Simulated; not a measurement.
# LaFeSi (P4/nmm): magnetic orders compared, part 2 of 4

Aim: at the geometry relaxed with parallel moments, start LaFeSi (P4/nmm) in several magnetic orders and compare their energies.

DFT LDA, scalar-relativistic, plane waves, PAW. The steps go on from the part before.

### 3 Ferromagnetic, larger cell

File input.yaml:

```yaml
crystal:
  lattice:
    - [4.0109660953, 0.0, 0.0]
    - [0.0, 4.0109660953, 0.0]
    - [0.0, 0.0, 13.8867990344]
  atoms:
    - { symbol: La, position: [0.5, 0.0, 0.3428336845] }
    - { symbol: La, position: [0.0, 0.5, 0.1571663155] }
    - { symbol: Fe, position: [0.0, 0.0, 0.0], spin: 2.5 }
    - { symbol: Fe, position: [0.5, 0.5, 0.0], spin: 2.5 }
    - { symbol: Si, position: [0.5, 0.0, 0.0783259968] }
    - { symbol: Si, position: [0.0, 0.5, 0.4216740032] }
    - { symbol: La, position: [0.5, 0.0, 0.8428336845] }
    - { symbol: La, position: [0.0, 0.5, 0.6571663155] }
    - { symbol: Fe, position: [0.0, 0.0, 0.5], spin: 2.5 }
    - { symbol: Fe, position: [0.5, 0.5, 0.5], spin: 2.5 }
    - { symbol: Si, position: [0.5, 0.0, 0.5783259968] }
    - { symbol: Si, position: [0.0, 0.5, 0.9216740032] }
basis:
  ecutwfc: 420
  ecutrho_ratio: 4
kpoints:
  mp_grid: { grid: [8, 8, 4] }
hamiltonian:
  xc: lda
scf:
  occupations: { method: gaussian, width: 0.05 }
  lower_state_search: "off"
output:
  forces: true
  stress: true
  eigenvalues: true
  populations: true
magnetization:
  spin_polarized: true
```

Run with:

```console
> dft run input.yaml --threads 4 --pin off --max-ram 10240MiB --backend cpu --events-out ev --progress --plain --runs-dir out
```

Standard output:

```text
Warning: RAYON_NUM_THREADS=4 ignored (pool sized by the plan → 4); use --threads N
La: projections on atomic orbitals take those of the free atom [Kr 4d10] 4f0 5s2 5p6 5d1 6s2, of charge +0.00 (hamiltonian.pseudopotentials.projection_atoms); the dataset's partial waves leave at most 1.9e-5 of an orbital's norm unspanned inside its sphere
Engine: dft, x86_64-unknown-linux-gnu
Pseudopotentials: kind: paw
Pseudopotential: La, paw, valence charge 11, recommended cutoff 420 eV (normal), La.paw
Pseudopotential: Fe, paw, valence charge 16, recommended cutoff 420 eV (normal), Fe.paw
Pseudopotential: Si, paw, valence charge 4, recommended cutoff 420 eV (normal), Si.paw
Functional definition: SPW92
  exchange = slater_x
  correlation = pw_c
Crystal: 12 atoms, lattice volume = 223.409 Å³
Basis set: ecut = 420 eV, 4351 PW (Γ)
Bands: 81, of which v1, the nominal top of the filled ones, is band 62 counted from 1 (61 counted from 0)
Symmetry: 32 space group operations
Space group: P4/nmm (ITA 129), of the structure as read, at distance tolerance 6.1e-5 Å
Magnetic group: BNS 129.411 (UNI 1071), of the structure as read, at distance tolerance 6.1e-5 Å
k-points: 45 of 256
Non-local potential: La, projectors of the file, l = 0: 3, l = 1: 2, l = 2: 2, l = 3: 3
Non-local potential: Fe, projectors of the file, l = 0: 3, l = 1: 2, l = 2: 3, l = 3: 1
Non-local potential: Si, projectors of the file, l = 0: 2, l = 1: 2, l = 2: 2
PAW form: soft (Blöchl's): semilocal exchange-correlation on the pseudo side does not see the compensation charge
PAW frozen core: La, regenerated for the run's functional, and the local potential with it (the file was generated under x = pbe(κ = 0.804, μ = 0.2195149727645171), c = pbe(β = 0.06672455060314922))
PAW frozen core: Fe, regenerated for the run's functional, and the local potential with it (the file was generated under x = pbe(κ = 0.804, μ = 0.2195149727645171), c = pbe(β = 0.06672455060314922))
PAW frozen core: Si, regenerated for the run's functional, and the local potential with it (the file was generated under x = pbe(κ = 0.804, μ = 0.2195149727645171), c = pbe(β = 0.06672455060314922))
PAW one-centre angular grid: La, 590 points (default); XC on 64 Gauss nodes
PAW one-centre angular grid: Fe, 590 points (default); XC on 64 Gauss nodes
PAW one-centre angular grid: Si, 110 points (default); XC on 64 Gauss nodes
Initial density: superposition of atomic densities (chi_scale 0.1, normalization cell, long waves kept (reshape's long-wave potential 0.06 eV rms))
Starting moments: Σ|m| = 10 μB on 4 of 12 sites
Initial wavefunctions: pseudopotential atomic-orbital guess
Functional: x = slater, c = lda
SCF iter   1: F=—  HF=-44430.057519 eV  |F-HF|=—  |Δ(HF+E_count)|=         —  Δρ=1.46e-1 (↑1.46e-1 ↓3.52e-2)  dr2=5.96e1  dr2_m=7.43e0  M=3.484 μB ∫|m|=6.799 μB  β_m=0.30  ethr=3.10e-3  ⟨swp⟩=7.1  Hψ=32734  notcnv=0
preconditioner: auto → Kerker (q_TF=auto, 2.473 Å⁻¹)  [metal: Δε(μ)=0.004 eV  Ē_g=8.440 eV  σ=0.050 eV  W_gap=0.05  n_scr=66 (ndim 8)  ℏωp=22.8 eV  f_vac=0.000  D(μ)=12.13/eV (n_scr^D=104)]
spin=Collinear: Kerker preconditioning applied to the charge; magnetization (m = ρ↑ − ρ↓) channel mixes plain (no charge-response kernel on spin).
SCF iter   2: F=—  HF=-44431.321534 eV  |F-HF|=—  |Δ(HF+E_count)|=    1.26e0  Δρ=1.36e-1 (↑2.74e-2 ↓1.36e-1)  dr2=8.50e1  dr2_m=6.68e0  M=3.549 μB ∫|m|=4.204 μB  β_m=0.30  ethr=3.10e-3  ⟨swp⟩=4.6  Hψ=19531  notcnv=0  defer=896
SCF iter   3: F=—  HF=-44426.641166 eV  |F-HF|=—  |Δ(HF+E_count)|=    4.68e0  Δρ=4.73e-2 (↑4.73e-2 ↓4.19e-2)  dr2=3.77e0  dr2_m=3.73e0  M=3.014 μB ∫|m|=4.229 μB  β_m=0.30  ethr=3.10e-3  ⟨swp⟩=4.1  Hψ=15970  notcnv=0  defer=890
SCF iter   4: F=—  HF=-44426.164642 eV  |F-HF|=—  |Δ(HF+E_count)|=   4.77e-1  Δρ=3.92e-2 (↑2.82e-2 ↓3.92e-2)  dr2=7.25e-1  dr2_m=2.30e0  M=2.701 μB ∫|m|=3.932 μB  β_m=0.30  ethr=3.04e-3  ⟨swp⟩=2.9  Hψ=11070  notcnv=0  defer=910
SCF iter   5: F=—  HF=-44426.347798 eV  |F-HF|=—  |Δ(HF+E_count)|=   1.83e-1  Δρ=3.48e-2 (↑2.63e-2 ↓3.48e-2)  dr2=2.46e-1  dr2_m=1.90e0  M=2.192 μB ∫|m|=3.415 μB  β_m=0.30  ethr=5.85e-4  ⟨swp⟩=2.2  Hψ=12328  notcnv=0  defer=935
SCF iter   6: F=—  HF=-44426.482629 eV  |F-HF|=—  |Δ(HF+E_count)|=   1.35e-1  Δρ=2.81e-2 (↑2.52e-2 ↓2.81e-2)  dr2=2.36e-2  dr2_m=1.45e0  M=1.877 μB ∫|m|=2.999 μB  β_m=0.30  ethr=1.98e-4  ⟨swp⟩=2.4  Hψ=11181  notcnv=0  defer=935
SCF iter   7: F=—  HF=-44426.597460 eV  |F-HF|=—  |Δ(HF+E_count)|=   1.15e-1  Δρ=2.34e-2 (↑2.34e-2 ↓2.23e-2)  dr2=4.19e-3  dr2_m=1.07e0  M=1.678 μB ∫|m|=2.646 μB  β_m=0.30  ethr=1.91e-5  ⟨swp⟩=2.6  Hψ=12870  notcnv=0  defer=932
SCF iter   8: F=—  HF=-44426.688201 eV  |F-HF|=—  |Δ(HF+E_count)|=   9.07e-2  Δρ=2.04e-2 (↑2.04e-2 ↓1.99e-2)  dr2=3.01e-3  dr2_m=8.32e-1  M=1.453 μB ∫|m|=2.304 μB  β_m=0.30  ethr=3.38e-6  ⟨swp⟩=2.4  Hψ=13024  notcnv=0  defer=929
SCF iter   9: F=—  HF=-44426.756516 eV  |F-HF|=—  |Δ(HF+E_count)|=   6.83e-2  Δρ=1.77e-2 (↑1.77e-2 ↓1.70e-2)  dr2=1.40e-3  dr2_m=6.16e-1  M=1.285 μB ∫|m|=2.033 μB  β_m=0.30  ethr=2.42e-6  ⟨swp⟩=2.6  Hψ=13053  notcnv=0  defer=929
Mixer restart at iter 9: flushing history
spin-set hold released at iteration 9 (site moments contracting): the magnetisation degrees of freedom join the quasi-Newton model from the next iteration; the mixer history was flushed
[... 3 lines left out ...]
SCF iter  13: F=—  HF=-44426.978130 eV  |F-HF|=—  |Δ(HF+E_count)|=   6.34e-2  Δρ=2.51e-3 (↑7.04e-4 ↓2.51e-3)  dr2=1.88e-2  dr2_m=4.03e-3  M=-0.049 μB ∫|m|=0.084 μB  β_m=0.73  ethr=8.69e-7  ⟨swp⟩=4.0  Hψ=17897  notcnv=0  defer=913
SCF iter  14: F=—  HF=-44426.978951 eV  |F-HF|=—  |Δ(HF+E_count)|=   8.22e-4  Δρ=8.38e-4 (↑8.38e-4 ↓7.70e-4)  dr2=6.42e-3  dr2_m=1.63e-4  M=0.009 μB ∫|m|=0.023 μB  β_m=0.77  ethr=8.69e-7  ⟨swp⟩=2.1  Hψ=10263  notcnv=0  defer=913
SCF iter  15: F=—  HF=-44426.978710 eV  |F-HF|=—  |Δ(HF+E_count)|=   2.42e-4  Δρ=1.45e-4 (↑1.45e-4 ↓1.11e-4)  dr2=4.21e-5  dr2_m=1.86e-5  M=-0.002 μB ∫|m|=0.008 μB  β_m=0.83  ethr=8.69e-7  ⟨swp⟩=2.0  Hψ=8632  notcnv=0  defer=913
SCF iter  16: F=—  HF=-44426.978986 eV  |F-HF|=—  |Δ(HF+E_count)|=   2.77e-4  Δρ=6.89e-5 (↑6.89e-5 ↓3.62e-5)  dr2=1.99e-5  dr2_m=9.03e-7  M=-0.000 μB ∫|m|=0.002 μB  β_m=0.90  ethr=3.39e-8  ⟨swp⟩=2.0  Hψ=12395  notcnv=0  defer=913
SCF iter  17: F=—  HF=-44426.978985 eV  |F-HF|=—  |Δ(HF+E_count)|=   1.02e-6  Δρ=2.50e-5 (↑2.50e-5 ↓2.14e-5)  dr2=6.02e-6  dr2_m=2.25e-8  M=0.000 μB ∫|m|=0.000 μB  β_m=0.78  ethr=1.60e-8  ⟨swp⟩=2.0  Hψ=8777  notcnv=0  defer=913
SCF iter  18: F=—  HF=-44426.978985 eV  |F-HF|=—  |Δ(HF+E_count)|=   1.58e-7  Δρ=1.73e-5 (↑1.21e-5 ↓1.73e-5)  dr2=2.62e-6  dr2_m=1.54e-8  M=-0.000 μB ∫|m|=0.000 μB  β_m=0.60  ethr=4.86e-9  ⟨swp⟩=1.0  Hψ=6387  notcnv=0  defer=913
SCF iter  19: F=—  HF=-44426.978985 eV  |F-HF|=—  |Δ(HF+E_count)|=   1.31e-7  Δρ=3.39e-6 (↑3.20e-6 ↓3.39e-6)  dr2=1.42e-7  dr2_m=5.83e-10  M=0.000 μB ∫|m|=0.000 μB  β_m=0.60  ethr=2.11e-9  ⟨swp⟩=1.3  Hψ=7242  notcnv=0  defer=913
iter 20 did not close the SCF: its close was put off for a magnetic moment that had not settled (scf_convergence_deferred on its scf_iter line)
SCF iter  20: F=-44426.978985 eV  HF=-44426.978985 eV  |F-HF|=1.48e-9  |Δ(HF+E_count)|=   8.28e-9  Δρ=5.42e-7 (↑5.42e-7 ↓2.35e-7)  dr2=1.67e-9  dr2_m=1.49e-10  M=-0.000 μB ∫|m|=0.000 μB  β_m=0.77  ethr=8.06e-11  ⟨swp⟩=17.4  Hψ=38485  notcnv=0
SCF iter  21: F=-44426.978985 eV  HF=-44426.978985 eV  |F-HF|=4.37e-11  |Δ(HF+E_count)|=  1.02e-10  Δρ=2.19e-7 (↑1.42e-7 ↓2.19e-7)  dr2=5.17e-11  dr2_m=6.51e-11  M=-0.000 μB ∫|m|=0.000 μB  ethr=1.35e-12  ⟨swp⟩=1.0  Hψ=15881  notcnv=0
WARN: the starting moments were not kept: the SCF closed with an absolute magnetisation of 1.8e-5 μB, where they sum to 10 μB in size (4 sites). That is at most 0.1 of that sum. Measured as dr2_m measures the in/out step, that magnetisation stands 6.5e-11 eV from none, at or under the dr2_threshold of 1.0e-7 eV: it is no larger than a step whose dr2_m would equal this threshold. The system may hold no moment; this SCF shows only that its start led to no more than that. To try another start: raise the starting moments (crystal.atoms[].spin, magnetization.per_species, magnetization.initial_magnetization, or on a non-collinear deck that types none of these the spinor_matrix: blocks that start its atoms; where the total moment is fixed, keep their sum and leave initial_magnetization as it is; typed ones take the place of any that the run laid by itself, positive ones on a crystal's lanthanoids without a Hubbard term where scf.initial_density.shell_occupations: [] is typed) or, if the notice of its spin-set hold's release reads "site moments contracting" or "site moments show no strong build", lengthen the hold (scf.mixing.spin_hold: { on: { confirm: 4 } }). Each may lead to a state that holds a moment. A second SCF, from the converged charge density, with the starting moments and any scf.initial_density.shell_occupations laid on it anew, would have followed, and was not run: the deck does not ask for one (magnetization.retry_lost_moments is false, the default). To let it run, set magnetization.retry_lost_moments: true and run the deck again, where that key's refused combinations let it; where memory then withholds it, that run's warning says so.
SCF 1 converged in 21 iterations: F = -44426.978985 eV  dr2 = 5.17e-11
SCF converged after 21 iterations
Magnetization: -0.0000 μB (62.0000 up, 62.0000 down)
Absolute magnetization: 0.0000 μB (∫|ρ↑−ρ↓|, with the PAW one-centre terms)
Spin contamination: 0.0000 ħ² per cell (⟨S²⟩ above its minimum at these occupations)
Per-site moments (μB) at R_I (Å): [(-1.7134105755218805e-7, 1.22265933674839), (-1.7134105779826205e-7, 1.2226593367483898), (-2.8828428600883343e-6, 0.9411011747647318), (-2.8828428602429818e-6, 0.9411011747647318), (2.2314761671197936e-7, 0.9411011747647318), (2.2314761666917558e-7, 0.9411011747647318), (-1.7134105755218813e-7, 1.22265933674839), (-1.7134105779826224e-7, 1.22265933674839), (-2.8828428600883343e-6, 0.9411011747647318), (-2.8828428602429818e-6, 0.9411011747647318), (2.2314761671197944e-7, 0.9411011747647318), (2.2314761666917566e-7, 0.9411011747647318)]
Free energy (F): -44426.978985 eV
Harris-Foulkes:  -44426.978985 eV  (|F-HF|=4.37e-11)
Internal energy: -44426.968036 eV  (E = F + TS)
E sigma→0 (E₀):  -44426.973510 eV
Entropy (-TS):   -0.010949 eV (-0.912 meV/atom)
Fermi energy:    13.334598 eV
--- Per-component energies (eV) ---
  E_band       = -1077.180449
  E_kinetic    = 2392.112867
  E_local      = -16958.261043  (includes V_loc(G=0)·N_el)
  E_nonlocal   = 1381.224689
  E_hartree    = 7494.735115
  E_xc         = -1261.543338
  E_vxc        = -1410.941312  (∫ρ·V_xc dr)
  E_paw        = -28140.106809  (= ΣΔE_a)
  E_vpaw       = -1470.790361  (= ΣTr[D̂ρ^β])
  E_aug_tail   = 0.003365  (compensation charges beyond the density's cutoff)
  E_ewald      = -9338.367212
  E_core_change = 3.234331  (= ΣΔE_core)
  E_smearing   = -0.010949  (= −TS)
  E_closure    = -0.000000  (closes the sum)
  Σ components = -44426.978985   (vs F -44426.978985, Δ=0.00e0)
--- Forces (eV/Å), atoms counted from 1 ---
  atom   1  La     0.00000000     0.00000000    -0.00938857
  atom   2  La    -0.00000000     0.00000000     0.00938857
  atom   3  Fe     0.00000000     0.00000000     0.00000000
  atom   4  Fe     0.00000000     0.00000000    -0.00000000
  atom   5  Si     0.00000000    -0.00000000     0.00239413
  atom   6  Si     0.00000000     0.00000000    -0.00239413
  atom   7  La     0.00000000     0.00000000    -0.00938857
  atom   8  La    -0.00000000     0.00000000     0.00938857
  atom   9  Fe     0.00000000     0.00000000     0.00000000
  atom  10  Fe     0.00000000     0.00000000    -0.00000000
  atom  11  Si     0.00000000    -0.00000000     0.00239413
  atom  12  Si    -0.00000000     0.00000000    -0.00239413
  max |Σ_I F_I| component: 3.90e-18 eV/Å
--- Stress (GPa, compression-positive) ---
        0.008996       0.000000       0.000000
       -0.000000       0.008996       0.000000
        0.000000       0.000000      -0.028836
  P = ⅓ Tr σ = -0.0036 GPa (-0.036 kbar)
--- Band table (eV; the first three rows and the last of 90) ---
  k-point 0 ↑: bands = ["-72.2780", "-72.2780", "-72.2661", "-72.2661", "-38.8850", "-38.8850", "-38.8850", "-38.8850", "-38.8179", "-38.8179", "-38.8179", "-38.8179", "-38.6132", "-38.6132", "-38.5980", "-38.5980", "-18.7432", "-18.7371", "-18.6345", "-18.6283", "-2.9379", "-2.7787", "-2.5182", "-2.4352", "-2.4352", "-2.4345", "-2.4345", "-2.3109", "-2.1828", "-2.1828", "-2.1821", "-2.1821", "4.0151", "4.3865", "5.7454", "5.8016", "9.0836", "9.3372", "9.5525", "10.4122", "10.6261", "10.6261", "10.6414", "10.6414", "10.7781", "10.7804", "11.1145", "11.4200", "11.4200", "11.4481", "11.4481", "11.4598", "12.3199", "12.9298", "12.9298", "13.1152", "13.1152", "13.1174", "13.1476", "13.1809", "13.3767", "13.4653", "13.8767", "13.8767", "13.9175", "14.0361", "14.7822", "15.1229", "15.1915", "15.1915", "15.2860", "15.2882", "15.2882", "15.4325", "15.5505", "15.5505", "15.6642", "15.6908", "15.6908", "15.8363", "15.8434"]
[... 3 lines left out ...]
--- Löwdin populations: 12 sites ---
  site symbol       q [e]    m [muB]
     0     La     11.0227    -0.0000
     1     La     11.0227    -0.0000
     2     Fe     15.6908    -0.0000
     3     Fe     15.6908    -0.0000
     4     Si      4.0760     0.0000
     5     Si      4.0760     0.0000
     6     La     11.0227    -0.0000
     7     La     11.0227    -0.0000
     8     Fe     15.6908    -0.0000
     9     Fe     15.6908    -0.0000
    10     Si      4.0760     0.0000
    11     Si      4.0760     0.0000
  spilling = 0.006792 (of n_electrons = 124.000000)
```

It took 54 s on 4 threads of Intel Xeon at 2.70GHz, shared host; peak memory 1.5 GiB.

Read off: volume 18.617 Å³/atom, pressure 0.00 GPa, metallic, no moment left.

(Part 2 of 4 ends here.)
